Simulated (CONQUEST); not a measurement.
The system is TaCo.

```
CELL_PARAMETERS angstrom
3.06840 0.00000 0.00000
0.00000 3.06840 0.00000
0.00000 0.00000 3.06840
ATOMIC_POSITIONS crystal
Ta 0.00000 0.00000 0.00000
Co 0.50000 0.50000 0.50000
```

The cell comes from a database or a generator and needn't be the stable form of this composition.

| Property | Result |
| --- | --- |
| Program | CONQUEST 1.3 |
| Task | single point |
| Functional | PBEsol |
| Potentials or basis | PseudoDojo NC PBEsol, DZP, grid cutoff 150 Ha |
| k mesh | 9 × 9 × 9 |
| Occupations | fermi-dirac, width 0.05 eV |
| Spin | collinear spin, ferromagnetic start |
| Starting moments | [0.0, 2.0] μB |

On this cell: pressure -3.4 GPa; largest force zero by symmetry; net moment 1.70 μB per cell; site moments Ta +0.32; Co +1.38 μB; band gap on the k mesh none (metal or under the smearing width).

The same run follows on a disturbed copy (atoms moved at random, drawn with an rms of 0.05 Å):

```
Ta Co
1.0
     3.06840    0.00000    0.00000
     0.00000    3.06840    0.00000
     0.00000    0.00000    3.06840
Ta Co
1 1
Direct
  0.00856 0.00425 0.98567
  0.48216 0.50169 0.49344
```

Q: What does the disturbed cell give?

A: The energy (extrapolated to zero smearing) moves by +10.2 meV/atom; pressure -3.0 GPa; largest force 0.488 eV/Å; net moment 1.68 μB per cell; site moments Ta +0.32; Co +1.37 μB; band gap on the k mesh none (metal or under the smearing width).

Forces in eV/Å, atoms in the order of the input:
```
Ta  -0.462 -0.043  0.138
Co   0.463  0.051 -0.146
```

Stress tensor (GPa, compression positive):
```
-3.32  0.11 -0.17
 0.11 -2.88 -0.05
-0.17 -0.05 -2.88
```

Caveats: moments can come out somewhat high in this basis; the basis of atomic orbitals isn't converged, which shifts pressures, moduli and gaps.

Run times: of two timed runs behind this (PBEsol single point), the shorter took 5 min of wall time and the longer 5.6 min, on one thread of Intel Xeon 6975P-C (Granite Rapids). Launch command: `OMP_NUM_THREADS=1 Conquest`. The hosts were shared with other jobs.
